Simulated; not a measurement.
**BaTiO3: tests of the settings**

Aim, for BaTiO3: see how the k-point mesh on the displaced cell moves the results.

Program: an electronic-structure code. Level of theory: DFT LDA, scalar-relativistic, plane waves, PAW. These are calculated values, not measurements.

1 further run of the same task is left out (set aside as unsound or not needed). Runs told in other sessions of the task aren't counted.

## (1) The starting structure

Symmetry: R3m, No. 160, trigonal system. The conventional cell has a = 5.655 Å, b = 5.655 Å, c = 6.953 Å, α = 90.00°, β = 90.00°, γ = 120.00°. Around Ba (site symmetry 3m) lie 12 O at 2.79 to 2.88 Å. Ti (site symmetry 3m) has 6 O at 1.88 to 2.14 Å in its first shell of neighbours. 

Structure file:

```
CELL_PARAMETERS angstrom
2.82767 1.63255 2.31773
-2.82767 1.63255 2.31773
0.00000 -3.26511 2.31773
ATOMIC_POSITIONS crystal
Ba 0.00000 0.00000 0.00000
Ti 0.51400 0.51400 0.51400
O 0.49160 0.49160 0.98150
O 0.49160 0.98150 0.49160
O 0.98150 0.49160 0.49160
```

Source of the structure: the Crystallography Open Database. It is taken as it stands there.

## (2) The base input

File input.yaml:

```yaml
crystal:
  lattice:
    - [2.8276681575, 1.6325549719, 2.317731608]
    - [-2.8276681575, 1.6325549719, 2.317731608]
    - [0.0, -3.2651099438, 2.317731608]
  atoms:
    - { symbol: Ba, position: [0.0, 0.0, 0.0] }
    - { symbol: Ti, position: [0.514, 0.514, 0.514] }
    - { symbol: O, position: [0.4916, 0.4916, 0.9815] }
    - { symbol: O, position: [0.4916, 0.9815, 0.4916] }
    - { symbol: O, position: [0.9815, 0.4916, 0.4916] }
basis:
  ecutwfc: 420
kpoints:
  mp_grid: { grid: [6, 6, 6] }
hamiltonian:
  xc: lda
scf:
  occupations: { method: gaussian, width: 0.02 }
output:
  forces: true
  stress: true
  eigenvalues: true
  populations: true
  write_density: true
  write_potential: true
  elf: true
  volumetric_format: npy
```

Its results, from an earlier run: -1980.8898 eV/atom at zero smearing, pressure -6.09 GPa, largest force 0.119 eV/Å, gap on the mesh 2.32 eV, in 6 SCF cycles and 6.7 s.

The runs on the displaced cell use a copy made earlier, with the atoms moved and the axes strained (about 1 %) at random, so that forces and shear stress do not vanish.

## (3) K-point mesh on the displaced cell: 1×1×1

File input.yaml:

```yaml
crystal:
  lattice:
    - [2.8193782869, 1.642371992, 2.2963980085]
    - [-2.8265732902, 1.6079329908, 2.3294340357]
    - [-0.0334225516, -3.290561654, 2.341271863]
  atoms:
    - { symbol: Ba, position: [0.0026354493, 0.0148621033, 0.035398357] }
    - { symbol: Ti, position: [0.5181817518, 0.5016307606, 0.5229100921] }
    - { symbol: O, position: [0.4831800789, 0.4750976295, 0.9688660862] }
    - { symbol: O, position: [0.4779043671, 0.9706272881, 0.4676554668] }
    - { symbol: O, position: [1.020529643, 0.4990537475, 0.4955453533] }
basis:
  ecutwfc: 420
kpoints:
  mp_grid: { grid: [1, 1, 1] }
hamiltonian:
  xc: lda
scf:
  occupations: { method: gaussian, width: 0.02 }
output:
  forces: true
  stress: true
  eigenvalues: true
```

The run is started by

```sh
$ dft run input.yaml --threads 1 --pin off --max-ram 2560MiB --backend cpu --events-out ev --progress --plain --runs-dir out
```

The program printed, cut to the lines that bear on the results:

```text
Warning: RAYON_NUM_THREADS=1 ignored (pool sized by the plan → 1); use --threads N
[...]
Pseudopotentials: kind: paw
Pseudopotential: Ba, paw, valence charge 10, recommended cutoff 420 eV (normal), Ba.paw
Pseudopotential: Ti, paw, valence charge 12, recommended cutoff 420 eV (normal), Ti.paw
Pseudopotential: O, paw, valence charge 6, recommended cutoff 420 eV (normal), O.paw
Functional definition: SPW92
[...]
Crystal: 5 atoms, lattice volume = 64.448 Å³
Basis set: ecut = 420 eV, 1263 PW (Γ)
Bands: 25, of which v1, the nominal top of the filled ones, is band 20 counted from 1 (19 counted from 0)
Symmetry: 1 space group operations
Space group: P1 (ITA 1), of the structure as read, at distance tolerance 4.0e-5 Å
k-points: 1
[...]
SCF iter   1: F=—  HF=-9892.304440 eV  |F-HF|=—  |Δ(HF+E_count)|=         —  Δρ=6.29e-2  dr2=2.62e0  ethr=1.77e-3  ⟨swp⟩=7.0  Hψ=131  notcnv=0
[...]
SCF iter   9: F=-9891.629595 eV  HF=-9891.629595 eV  |F-HF|=5.95e-9  |Δ(HF+E_count)|=   2.57e-8  Δρ=4.28e-6  dr2=1.24e-8  ethr=2.50e-10  ⟨swp⟩=6.0  Hψ=101  notcnv=0
[...]
SCF converged after 9 iterations
Free energy (F): -9891.629595 eV
[...]
E sigma→0 (E₀):  -9891.629595 eV
Fermi energy:    11.079677 eV
[...]
--- Forces (eV/Å), atoms counted from 1 ---
  atom   1  Ba    -0.50870068    -1.68944120     3.54807823
  atom   2  Ti    -1.34380615    -6.30864595    20.01742092
  atom   3  O      1.05952947     4.63654441    -7.89096702
  atom   4  O      1.81766681     1.56087683    -8.26643525
  atom   5  O     -1.02469297     1.80064386    -7.40818124
[...]
--- Stress (GPa, compression-positive) ---
       25.641370       1.183947       5.867813
        1.183947      25.140225      -2.591047
        5.867809      -2.591047      39.900295
  P = ⅓ Tr σ = 30.2273 GPa (302.273 kbar)
--- Band table (eV) ---
  k-point 0: bands = ["-46.1782", "-22.8095", "-22.7770", "-22.6362", "-14.5495", "-6.1572", "-5.5878", "-4.7744", "0.2012", "0.2885", "0.3326", "7.8653", "7.8998", "8.3438", "8.6837", "8.7106", "9.3013", "10.2754", "10.3440", "10.4591", "11.7003", "12.1896", "12.5337", "13.9392"]
```

Wall time 0.83 s (1 thread of Intel Xeon at 2.70GHz, shared host); peak memory 0.31 GiB.

This run gives -1978.3259 eV/atom at zero smearing, pressure 30.23 GPa, largest force 21.031 eV/Å and a gap of 1.24 eV on the mesh.

## (4) K-point mesh on the displaced cell: 2×2×2

input.yaml: that of step 3 with these lines changed.

```diff
@@ -14,3 +14,3 @@
 kpoints:
-  mp_grid: { grid: [1, 1, 1] }
+  mp_grid: { grid: [2, 2, 2] }
 hamiltonian:
```

The run is started by

```sh
$ dft run input.yaml --threads 1 --pin off --max-ram 2560MiB --backend cpu --events-out ev --progress --plain --runs-dir out
```

The program printed, cut to the lines that bear on the results:

```text
Warning: RAYON_NUM_THREADS=1 ignored (pool sized by the plan → 1); use --threads N
[...]
[... 5 set-up lines as earlier in the session ...]
[...]
Crystal: 5 atoms, lattice volume = 64.448 Å³
Basis set: ecut = 420 eV, 1263 PW (Γ)
Bands: 25, of which v1, the nominal top of the filled ones, is band 20 counted from 1 (19 counted from 0)
[... 2 set-up lines as earlier in the session ...]
k-points: 8
[...]
SCF iter   1: F=—  HF=-9903.854680 eV  |F-HF|=—  |Δ(HF+E_count)|=         —  Δρ=1.55e-2  dr2=1.31e-1  ethr=1.77e-3  ⟨swp⟩=7.8  Hψ=1074  notcnv=0
[...]
SCF iter   7: F=-9903.823379 eV  HF=-9903.823379 eV  |F-HF|=5.32e-9  |Δ(HF+E_count)|=   1.92e-8  Δρ=3.95e-6  dr2=8.59e-9  ethr=2.50e-10  ⟨swp⟩=4.9  Hψ=742  notcnv=0
[...]
SCF converged after 7 iterations
Free energy (F): -9903.823379 eV
[...]
E sigma→0 (E₀):  -9903.823379 eV
Fermi energy:    10.909543 eV
[...]
--- Forces (eV/Å), atoms counted from 1 ---
  atom   1  Ba     0.37034829     0.32350054    -0.46394544
  atom   2  Ti    -0.63552813    -0.66457452     1.91037844
  atom   3  O      0.49437236     0.42186648     0.00154173
  atom   4  O      0.51162490     0.28679536     0.32998551
  atom   5  O     -0.74082336    -0.36759433    -1.77795921
[...]
--- Stress (GPa, compression-positive) ---
       -5.820409      -1.320416       2.056410
       -1.320417      -3.371948      -1.770622
        2.056412      -1.770621      -2.325823
  P = ⅓ Tr σ = -3.8394 GPa (-38.394 kbar)
--- Band table (eV; the first three rows and the last of 8) ---
[... band rows left out ...]
[...]
```

Wall time 1.4 s (1 thread of Intel Xeon at 2.70GHz, shared host); peak memory 0.34 GiB.

Read-out: -1980.7647 eV/atom at zero smearing, pressure -3.84 GPa, largest force 2.120 eV/Å and a gap of 1.99 eV on the mesh.

## (5) K-point mesh on the displaced cell: 4×4×4

input.yaml: that of step 4 with these lines changed.

```diff
@@ -14,3 +14,3 @@
 kpoints:
-  mp_grid: { grid: [2, 2, 2] }
+  mp_grid: { grid: [4, 4, 4] }
 hamiltonian:
```

The run is started by

```sh
$ dft run input.yaml --threads 1 --pin off --max-ram 2560MiB --backend cpu --events-out ev --progress --plain --runs-dir out
```

The program printed, cut to the lines that bear on the results:

```text
Warning: RAYON_NUM_THREADS=1 ignored (pool sized by the plan → 1); use --threads N
[...]
[... 5 set-up lines as earlier in the session ...]
[...]
Crystal: 5 atoms, lattice volume = 64.448 Å³
Basis set: ecut = 420 eV, 1263 PW (Γ)
Bands: 25, of which v1, the nominal top of the filled ones, is band 20 counted from 1 (19 counted from 0)
[... 2 set-up lines as earlier in the session ...]
k-points: 36 of 64 (time reversal used)
[...]
SCF iter   1: F=—  HF=-9904.225746 eV  |F-HF|=—  |Δ(HF+E_count)|=         —  Δρ=1.87e-2  dr2=2.20e-1  ethr=1.77e-3  ⟨swp⟩=6.7  Hψ=4641  notcnv=0
[...]
SCF iter   6: F=-9904.180980 eV  HF=-9904.180980 eV  |F-HF|=2.35e-8  |Δ(HF+E_count)|=   2.32e-7  Δρ=8.88e-6  dr2=4.19e-8  ethr=2.50e-10  ⟨swp⟩=7.1  Hψ=4485  notcnv=0
[...]
SCF converged after 6 iterations
Free energy (F): -9904.180980 eV
[...]
E sigma→0 (E₀):  -9904.180980 eV
Fermi energy:    10.914019 eV
[...]
--- Forces (eV/Å), atoms counted from 1 ---
  atom   1  Ba     0.40447492     0.38008599    -0.59888246
  atom   2  Ti    -0.72135537    -0.13327419     0.13003334
  atom   3  O      0.49962288     0.16304712     0.66920261
  atom   4  O      0.50274718     0.18203643     1.01074035
  atom   5  O     -0.68547417    -0.59187505    -1.21113258
[...]
--- Stress (GPa, compression-positive) ---
       -6.669932      -1.754307       1.308275
       -1.754308      -4.519743      -1.445840
        1.308279      -1.445837      -3.754191
  P = ⅓ Tr σ = -4.9813 GPa (-49.813 kbar)
--- Band table (eV; the first three rows and the last of 36) ---
[... band rows left out ...]
[...]
```

Run time: 5.6 s. Hardware: 1 thread of Intel Xeon at 2.70GHz, shared host; peak memory 0.4 GiB.

This run gives -1980.8362 eV/atom at zero smearing, pressure -4.98 GPa, largest force 1.512 eV/Å and a gap of 2.11 eV on the mesh.

## (6) Summary: the k-point mesh on the displaced cell

ΔE: energy per atom at zero smearing, less that of the run at 6×6×6. Pressure is positive in compression.

```tsv
mesh	ΔE (meV/atom)	pressure (GPa)	largest change of a force component (eV/Å)	gap on the mesh (eV)	irreducible points	SCF cycles	CPU time
1×1×1	2511	30.23	19.931	1.241	1	9	0.78 s
2×2×2	71.8	-3.84	1.824	1.993	8	7	1.4 s
4×4×4	0.27	-4.98	0.043	2.106	36	6	5.5 s
6×6×6	0.00	-4.97	0.000	2.106	112	6	16 s
```

CPU times come from a shared host, so they are rough.

## (7) What came out

```
                                                                  quantity         value
k-point mesh on the displaced cell: within 10 and 1 meV/atom of 6×6×6 from  4×4×4; 4×4×4
```

For the k-point mesh on the displaced cell, the energy stays within 1 meV/atom of the reference from 4×4×4 on, at about 0.35 of the reference's time. That is measured against the best run here, which may itself be short of the limit. The energy moves one way along this series. Forces come within 0.01 eV/Å only at the reference itself. 
